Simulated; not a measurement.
**GaHO2 (singlet): correlated methods under varied settings**

Aim: run GaHO2 (singlet) at one geometry under a spread of methods and options, and see what each costs and gives.

The runs use an electronic-structure code, Gaussian basis; the settings change from run to run.

23 further runs of the same task are left out: 14 that didn't finish, 9 set aside as unsound or not needed.

### 1 The geometry

The geometry is a PBE0/def2-TZVP stationary point (not a proven minimum). No spin-orbit coupling is included. The filled d shell of Ga may be among the frozen orbitals whatever the setting's name suggests; the logs give the count.

4 atoms, charge 0, spin multiplicity 1.

Atoms are counted from 1 here; the program's logs count them from 0.

Bond lengths: O1–Ga2 1.643 Å, Ga2–O3 1.747 Å, O3–H4 0.961 Å. Angles: O1–Ga2–O3 176.5°, Ga2–O3–H4 115.2°.

### 2 CCSD(T) on RHF/cc-pVDZ

in.yaml reads:

```yaml
crystal:
  periodic: [false, false, false]
  atoms:
    - {symbol: O, position_ang: [-0.000009, -0.151064, 2.219967]}
    - {symbol: Ga, position_ang: [0.000021, -0.155864, 0.576530]}
    - {symbol: O, position_ang: [-0.000005, -0.267455, -1.166443]}
    - {symbol: H, position_ang: [-0.000007, 0.574382, -1.630054]}
basis:
  gaussian: {orbitals: cc-pVDZ}
magnetization: {spin_polarized: false}
hamiltonian: {pseudopotentials: {relativity: none}}
correlation: {method: ccsd_t, electrons: valence}
output: {forces: true}
```

On the command line:

```bash
$ dft run in.yaml --threads 1 --pin off --events-out ev --progress --plain --max-ram 2393MiB
```

Log, shortened:

```text
Functional definition: HF
  name "HF"
  cite "Fock, Z. Phys. 61, 126 (1930) doi:10.1007/BF01340294"
  parent pbe
[...]
625 factors; integrals over basis functions are off by at most 1.2e-3 eV
[...]
mean field -56422.66146818 eV, -2073.4945643021 hartree, gradient 1.4e-6 eV, S^2 0.000000; 0 other end points of the search recorded, 0 dependent functions left out
11 core orbitals not correlated: weight in the atoms' cores, before any rotation towards them, 1.000 or more for the frozen orbitals, at most 0.000 for the correlated occupied ones
reference -56422.66146818 eV, -2073.4945643021 hartree; 13, 13 occupied and 36, 36 virtual orbitals, 625 factors
second order -12.96704557 eV of doubles, -0.00000000 eV of singles
cycle   1  -12.16835855 eV  change    8.0e-1 eV  update   1.8e-1
[...]
cycle  13  -12.87331802 eV  change   -8.1e-6 eV  update   4.4e-6
perturbative correction -0.48399719 eV, -0.0177865686 hartree
[...]
Total energy: -56436.01878339 eV, -2073.9854365823 hartree
Atom 0 at    -0.000009    -0.151064     2.219967 Å, force     0.000004     0.009761     1.566242 eV/Å
Atom 1 at     0.000021    -0.155864     0.576530 Å, force    -0.000020     0.080839    -0.593201 eV/Å
Atom 2 at    -0.000005    -0.267455    -1.166443 Å, force     0.000012    -0.457314    -0.839813 eV/Å
Atom 3 at    -0.000007     0.574382    -1.630054 Å, force     0.000004     0.366714    -0.133228 eV/Å
Dipole moment:     0.000020     0.287387    -0.770649 e Å
```

Run time: 23 s. Hardware: 1 thread of Intel Xeon at 2.50GHz, shared host.

From the report: correlation -13.3573 eV; T1 0.024; largest double amplitude 0.05.

### 3 CASSCF(6,4)/STO-3G

in.yaml reads:

```yaml
crystal:
  periodic: [false, false, false]
  atoms:
    - {symbol: O, position_ang: [-0.000009, -0.151064, 2.219967]}
    - {symbol: Ga, position_ang: [0.000021, -0.155864, 0.576530]}
    - {symbol: O, position_ang: [-0.000005, -0.267455, -1.166443]}
    - {symbol: H, position_ang: [-0.000007, 0.574382, -1.630054]}
basis:
  gaussian: {orbitals: STO-3G, fitting: {mean_field: def2-universal-jkfit}}
correlation: {active_space: {window: {electrons: 6, orbitals: 4}, states: [{multiplicity: 1, weights: [1, 0.5]}]}}
accuracy: high
```

Launched as before.

Log:

```text
Functional definition: HF
  name "HF"
  cite "Fock, Z. Phys. 61, 126 (1930) doi:10.1007/BF01340294"
  parent pbe
  exchange = exact_x
  correlation = 0
438 factors; integrals over basis functions are off by at most 1.6e-2 eV
mean field evaluation 1: about -55750.7985 eV, gradient 4.8e1 eV
mean field evaluation 2: about -55732.8196 eV, gradient 1.0e2 eV
mean field evaluation 4: about -55759.7468 eV, gradient 2.7e0 eV
mean field evaluation 8: about -55759.7776 eV, gradient 7.7e-7 eV
mean field -55759.77764824 eV, -2049.1340332380 hartree, gradient 1.0e-8 eV, S^2 0.000000; 0 other end points of the search recorded, 0 dependent functions left out
reference -55759.77764824 eV, -2049.1340332380 hartree; 24, 24 occupied and 5, 5 virtual orbitals, 438 factors
state -55761.02662835 eV, -2049.1799324105 hartree
state -55757.42083861 eV, -2049.0474220816 hartree
Total energy: -55759.82469843 eV, -2049.1357623008 hartree
```

It took 4.7 s on 1 thread of Intel Xeon at 2.50GHz, shared host.

From the report: 16 determinants; active occupations (of the averaged states) 2.00, 1.82, 1.67, 0.51.

### 4 CCSD on UHF/cc-pVDZ

in.yaml reads:

```yaml
crystal:
  periodic: [false, false, false]
  atoms:
    - {symbol: O, position_ang: [-0.000009, -0.151064, 2.219967]}
    - {symbol: Ga, position_ang: [0.000021, -0.155864, 0.576530]}
    - {symbol: O, position_ang: [-0.000005, -0.267455, -1.166443]}
    - {symbol: H, position_ang: [-0.000007, 0.574382, -1.630054]}
basis:
  gaussian: {orbitals: cc-pVDZ, point_charges: [{charge: 0.50, position_ang: [2.695, -0.880, 0.269]}]}
magnetization: {spin_polarized: true, initial_magnetization: 0}
correlation: {method: ccsd, electrons: outside_noble_gas}
```

The command is unchanged.

Log, shortened:

```text
Functional definition: HF
  name "HF"
  cite "Fock, Z. Phys. 61, 126 (1930) doi:10.1007/BF01340294"
  parent pbe
[...]
625 factors; integrals over basis functions are off by at most 1.2e-3 eV
[...]
mean field -56422.36811866 eV, -2073.4837839062 hartree, gradient 2.5e-6 eV, S^2 0.000000; 9 other end points of the search recorded, 0 dependent functions left out
determinant -56422.36811866 eV, -2073.4837839062 hartree, with singles and doubles -56434.83313440 eV, -2073.9418647855 hartree
determinant -56420.75553552 eV, -2073.4245225686 hartree, with singles and doubles -56431.61653967 eV, -2073.8236571095 hartree
16 core orbitals not correlated, not the lowest: weight in the atoms' cores, before any rotation towards them, 0.526 or more for the frozen orbitals, at most 0.248 for the correlated occupied ones
reference -56422.36811866 eV, -2073.4837839062 hartree; 8, 8 occupied and 36, 36 virtual orbitals, 625 factors
second order -12.60868792 eV of doubles, -0.00000000 eV of singles
cycle   1  -12.46461122 eV  change    4.0e-4 eV  update   1.9e-3
[...]
cycle   8  -12.46441769 eV  change   -6.1e-6 eV  update   1.2e-5
Total energy: -56434.83253635 eV, -2073.9418428075 hartree
```

It took 66 s on 1 thread of Intel Xeon at 2.50GHz, shared host.

From the report: ⟨S²⟩ of the determinant 0.000 (pure singlet: 0.00); correlation -12.4644 eV; T1 0.031; largest double amplitude 0.04.

### 5 MP2 on RHF/cc-pVDZ

in.yaml reads:

```yaml
crystal:
  periodic: [false, false, false]
  atoms:
    - {symbol: O, position_ang: [-0.000009, -0.151064, 2.219967]}
    - {symbol: Ga, position_ang: [0.000021, -0.155864, 0.576530]}
    - {symbol: O, position_ang: [-0.000005, -0.267455, -1.166443]}
    - {symbol: H, position_ang: [-0.000007, 0.574382, -1.630054]}
basis:
  gaussian: {orbitals: cc-pVDZ}
magnetization: {spin_polarized: false}
correlation: {method: mp2, electrons: outside_noble_gas}
output: {forces: true}
```

Launched as before.

Log, shortened:

```text
Functional definition: HF
  name "HF"
  cite "Fock, Z. Phys. 61, 126 (1930) doi:10.1007/BF01340294"
  parent pbe
[...]
625 factors; integrals over basis functions are off by at most 1.2e-3 eV
[...]
mean field -56422.66146818 eV, -2073.4945643021 hartree, gradient 1.4e-6 eV, S^2 0.000000; 0 other end points of the search recorded, 0 dependent functions left out
16 core orbitals not correlated, not the lowest: weight in the atoms' cores, before any rotation towards them, 0.542 or more for the frozen orbitals, at most 0.237 for the correlated occupied ones
reference -56422.66146818 eV, -2073.4945643021 hartree; 8, 8 occupied and 36, 36 virtual orbitals, 625 factors
second order -12.46997905 eV of doubles, -0.00000000 eV of singles
[...]
Total energy: -56435.13144723 eV, -2073.9528275796 hartree
Atom 0 at    -0.000009    -0.151064     2.219967 Å, force     0.000011     0.021311     1.594353 eV/Å
Atom 1 at     0.000021    -0.155864     0.576530 Å, force    -0.000031     0.053090    -0.509166 eV/Å
Atom 2 at    -0.000005    -0.267455    -1.166443 Å, force     0.000017    -0.432963    -0.930426 eV/Å
Atom 3 at    -0.000007     0.574382    -1.630054 Å, force     0.000003     0.358563    -0.154761 eV/Å
Dipole moment:     0.000021     0.289648    -0.765182 e Å
```

It took 7 s on 1 thread of Intel Xeon at 2.50GHz, shared host.

### 6 BCCD on RHF/6-31G

in.yaml, as its differences from that of step 5:

```diff
@@ -8,5 +8,6 @@
 basis:
-  gaussian: {orbitals: cc-pVDZ}
+  gaussian: {orbitals: 6-31G}
 magnetization: {spin_polarized: false}
-correlation: {method: mp2, electrons: outside_noble_gas}
+correlation: {method: bccd, electrons: outside_noble_gas, diis_vectors: 1}
+scf: {lower_state_search: light}
 output: {forces: true}
```

The command is unchanged.

Log, shortened:

```text
Functional definition: HF
  name "HF"
  cite "Fock, Z. Phys. 61, 126 (1930) doi:10.1007/BF01340294"
  parent pbe
[...]
442 factors; integrals over basis functions are off by at most 4.4e-4 eV
[...]
mean field -56413.09199952 eV, -2073.1428928152 hartree, gradient 1.6e-6 eV, S^2 0.000000; 0 other end points of the search recorded, 0 dependent functions left out
16 core orbitals not correlated, not the lowest: weight in the atoms' cores, before any rotation towards them, 0.485 or more for the frozen orbitals, at most 0.343 for the correlated occupied ones
reference -56413.09199952 eV, -2073.1428928152 hartree; 8, 8 occupied and 25, 25 virtual orbitals, 442 factors
second order -8.73800442 eV of doubles, -0.00000000 eV of singles
cycle   1  -7.66638833 eV  change     1.1e0 eV  update   1.9e-1
[...]
cycle  25  -8.39783359 eV  change   -3.6e-6 eV  update   4.1e-6
[...]
Total energy: -56421.48983311 eV, -2073.4515075074 hartree
Atom 0 at    -0.000009    -0.151064     2.219967 Å, force    -0.000019     0.022794     1.813409 eV/Å
Atom 1 at     0.000021    -0.155864     0.576530 Å, force     0.000023    -0.300408    -0.506422 eV/Å
Atom 2 at    -0.000005    -0.267455    -1.166443 Å, force     0.000007    -0.152650    -0.356159 eV/Å
Atom 3 at    -0.000007     0.574382    -1.630054 Å, force    -0.000011     0.430263    -0.950828 eV/Å
Dipole moment:     0.000026     0.389870    -0.793303 e Å
```

Wall time 9 s (1 thread of Intel Xeon at 2.50GHz, shared host).

From the report: correlation -8.3978 eV; largest double amplitude 0.05.

### 7 MP2 on RHF/cc-pVDZ

in.yaml, as its differences from that of step 6:

```diff
@@ -8,6 +8,5 @@
 basis:
-  gaussian: {orbitals: 6-31G}
+  gaussian: {orbitals: cc-pVDZ}
 magnetization: {spin_polarized: false}
-correlation: {method: bccd, electrons: outside_noble_gas, diis_vectors: 1}
+correlation: {method: mp2, electrons: all}
 scf: {lower_state_search: light}
-output: {forces: true}
```

Same command.

Log:

```text
Functional definition: HF
  name "HF"
  cite "Fock, Z. Phys. 61, 126 (1930) doi:10.1007/BF01340294"
  parent pbe
  exchange = exact_x
  correlation = 0
625 factors; integrals over basis functions are off by at most 1.2e-3 eV
mean field evaluation 1: about -56416.6764 eV, gradient 5.4e1 eV
mean field evaluation 2: about -56416.6933 eV, gradient 5.4e1 eV
mean field evaluation 4: about -56422.5427 eV, gradient 7.6e0 eV
mean field evaluation 8: about -56422.6609 eV, gradient 2.7e-1 eV
mean field -56422.66146818 eV, -2073.4945643021 hartree, gradient 1.4e-6 eV, S^2 0.000000; 0 other end points of the search recorded, 0 dependent functions left out
reference -56422.66146818 eV, -2073.4945643021 hartree; 24, 24 occupied and 36, 36 virtual orbitals, 625 factors
second order -13.32116513 eV of doubles, -0.00000000 eV of singles
Total energy: -56435.98263331 eV, -2073.9841080913 hartree
```

Wall time 3.1 s (1 thread of Intel Xeon at 2.50GHz, shared host).

### 8 BCCD on RHF/cc-pVDZ

in.yaml, as its differences from that of step 7:

```diff
@@ -10,3 +10,3 @@
 magnetization: {spin_polarized: false}
-correlation: {method: mp2, electrons: all}
-scf: {lower_state_search: light}
+correlation: {method: bccd, electrons: outside_noble_gas}
+output: {forces: true}
```

The command is unchanged.

Log, shortened:

```text
Functional definition: HF
  name "HF"
  cite "Fock, Z. Phys. 61, 126 (1930) doi:10.1007/BF01340294"
  parent pbe
[...]
625 factors; integrals over basis functions are off by at most 1.2e-3 eV
[...]
mean field -56422.66146818 eV, -2073.4945643021 hartree, gradient 1.4e-6 eV, S^2 0.000000; 0 other end points of the search recorded, 0 dependent functions left out
16 core orbitals not correlated, not the lowest: weight in the atoms' cores, before any rotation towards them, 0.542 or more for the frozen orbitals, at most 0.237 for the correlated occupied ones
reference -56422.66146818 eV, -2073.4945643021 hartree; 8, 8 occupied and 36, 36 virtual orbitals, 625 factors
second order -12.46997905 eV of doubles, -0.00000000 eV of singles
cycle   1  -11.60523483 eV  change    8.6e-1 eV  update   1.7e-1
[...]
cycle  14  -12.27583316 eV  change    8.6e-6 eV  update   2.8e-6
[...]
Total energy: -56434.93730134 eV, -2073.9456928499 hartree
Atom 0 at    -0.000009    -0.151064     2.219967 Å, force     0.000016     0.030182     1.286748 eV/Å
Atom 1 at     0.000021    -0.155864     0.576530 Å, force    -0.000039    -0.006952    -0.367066 eV/Å
Atom 2 at    -0.000005    -0.267455    -1.166443 Å, force     0.000021    -0.244364    -0.775675 eV/Å
Atom 3 at    -0.000007     0.574382    -1.630054 Å, force     0.000002     0.221133    -0.144009 eV/Å
Dipole moment:     0.000023     0.295404    -0.837760 e Å
```

Run time: 12 s. Hardware: 1 thread of Intel Xeon at 2.50GHz, shared host.

From the report: correlation -12.2758 eV; largest double amplitude 0.05.

### 9 HF/cc-pVDZ

in.yaml, as its differences from that of step 8:

```diff
@@ -9,4 +9,5 @@
   gaussian: {orbitals: cc-pVDZ}
-magnetization: {spin_polarized: false}
-correlation: {method: bccd, electrons: outside_noble_gas}
-output: {forces: true}
+magnetization: {spin_polarized: true, initial_magnetization: 0}
+hamiltonian: {xc: hf}
+accuracy: high
+output: {forces: true, orbitals: {seedname: orbitals}}
```

The command is unchanged.

Log, shortened:

```text
Functional definition: HF
  name "HF"
  cite "Fock, Z. Phys. 61, 126 (1930) doi:10.1007/BF01340294"
  parent pbe
[...]
1218 factors; integrals over basis functions are off by at most 4.4e-9 eV
[...]
mean field -56422.66190059 eV, -2073.4945801927 hartree, gradient 1.2e-8 eV, S^2 0.000000; 1 other end points of the search recorded, 0 dependent functions left out
[...]
reference -56422.66190059 eV, -2073.4945801927 hartree; 24, 24 occupied and 36, 36 virtual orbitals, 1218 factors
Total energy: -56422.66190059 eV, -2073.4945801927 hartree
Atom 0 at    -0.000009    -0.151064     2.219967 Å, force     0.000044     0.053752     0.045579 eV/Å
Atom 1 at     0.000021    -0.155864     0.576530 Å, force    -0.000083    -0.194592     0.136194 eV/Å
Atom 2 at    -0.000005    -0.267455    -1.166443 Å, force     0.000039     0.861831    -0.367812 eV/Å
Atom 3 at    -0.000007     0.574382    -1.630054 Å, force     0.000000    -0.720991     0.186038 eV/Å
Dipole moment:     0.000031     0.323456    -0.984587 e Å
```

Wall time 18 s (1 thread of Intel Xeon at 2.50GHz, shared host).

From the report: ⟨S²⟩ of the determinant 0.000 (pure singlet: 0.00).

### 10 BCCD(T) on UHF/cc-pVDZ

in.yaml, as its differences from that of step 9:

```diff
@@ -10,4 +10,4 @@
 magnetization: {spin_polarized: true, initial_magnetization: 0}
-hamiltonian: {xc: hf}
+correlation: {method: bccd_t, electrons: outside_noble_gas, diis_vectors: 2}
 accuracy: high
-output: {forces: true, orbitals: {seedname: orbitals}}
+output: {forces: true}
```

Launched as before.

Log, shortened:

```text
Functional definition: HF
  name "HF"
  cite "Fock, Z. Phys. 61, 126 (1930) doi:10.1007/BF01340294"
  parent pbe
[...]
1218 factors; integrals over basis functions are off by at most 4.4e-9 eV
[...]
mean field -56422.66190059 eV, -2073.4945801927 hartree, gradient 1.2e-8 eV, S^2 0.000000; 8 other end points of the search recorded, 0 dependent functions left out
determinant -56422.66190059 eV, -2073.4945801927 hartree, with singles and doubles -56435.02365816 eV, -2073.9488664045 hartree
determinant -56420.57649159 eV, -2073.4179428255 hartree, with singles and doubles -56431.48625106 eV, -2073.8188690914 hartree
determinant -56420.51513505 eV, -2073.4156880145 hartree, with singles and doubles -56431.41771603 eV, -2073.8163504753 hartree
16 core orbitals not correlated, not the lowest: weight in the atoms' cores, before any rotation towards them, 0.542 or more for the frozen orbitals, at most 0.237 for the correlated occupied ones
reference -56422.66190059 eV, -2073.4945801927 hartree; 8, 8 occupied and 36, 36 virtual orbitals, 1218 factors
second order -12.47000279 eV of doubles, -0.00000000 eV of singles
cycle   1  -12.23236334 eV  change    1.3e-1 eV  update   3.7e-2
[...]
cycle  29  -12.27584054 eV  change   6.8e-10 eV  update   1.4e-9
perturbative correction -0.53658959 eV, -0.0197193038 hartree
[...]
Total energy: -56435.47433072 eV, -2073.9654283157 hartree
Atom 0 at    -0.000009    -0.151064     2.219967 Å, force     0.000003     0.021131     1.868269 eV/Å
Atom 1 at     0.000021    -0.155864     0.576530 Å, force    -0.000020     0.052064    -0.715178 eV/Å
Atom 2 at    -0.000005    -0.267455    -1.166443 Å, force     0.000014    -0.418961    -0.991971 eV/Å
Atom 3 at    -0.000007     0.574382    -1.630054 Å, force     0.000003     0.345765    -0.161120 eV/Å
Dipole moment:     0.000021     0.287131    -0.776258 e Å
```

Wall time 1.9 min (1 thread of Intel Xeon at 2.50GHz, shared host); peak memory 0.5 GiB.

From the report: ⟨S²⟩ of the determinant 0.000 (pure singlet: 0.00); correlation -12.8124 eV; largest double amplitude 0.05.

### 11 The runs in one table

```tsv
level	correlated	functions	energy (eV)	time
CCSD(T) on RHF/cc-pVDZ	valence	60	-56436.0188	23 s
CASSCF(6,4)/STO-3G (mean of several states)		29	-55759.8247	4.7 s
CCSD on UHF/cc-pVDZ (beside a point charge)	outside noble gas	60	-56434.8325	66 s
MP2 on RHF/cc-pVDZ	outside noble gas	60	-56435.1314	7 s
BCCD on RHF/6-31G	outside noble gas	49	-56421.4898	9 s
MP2 on RHF/cc-pVDZ	all	60	-56435.9826	3.1 s
BCCD on RHF/cc-pVDZ	outside noble gas	60	-56434.9373	12 s
HF/cc-pVDZ		60	-56422.6619	18 s
BCCD(T) on UHF/cc-pVDZ	outside noble gas	60	-56435.4743	1.9 min
```

### 12 Outcome

| quantity | value |
| --- | --- |
| runs | 9 |
| quickest | MP2 on RHF/cc-pVDZ, 3.1 s |
| slowest | BCCD(T) on UHF/cc-pVDZ, 1.9 min |

Total energies in different bases, with other cores or another treatment of relativity can't be set against each other. BCCD(T) on UHF/cc-pVDZ took 36 times as long as MP2 on RHF/cc-pVDZ; the jobs differ in more than the method.
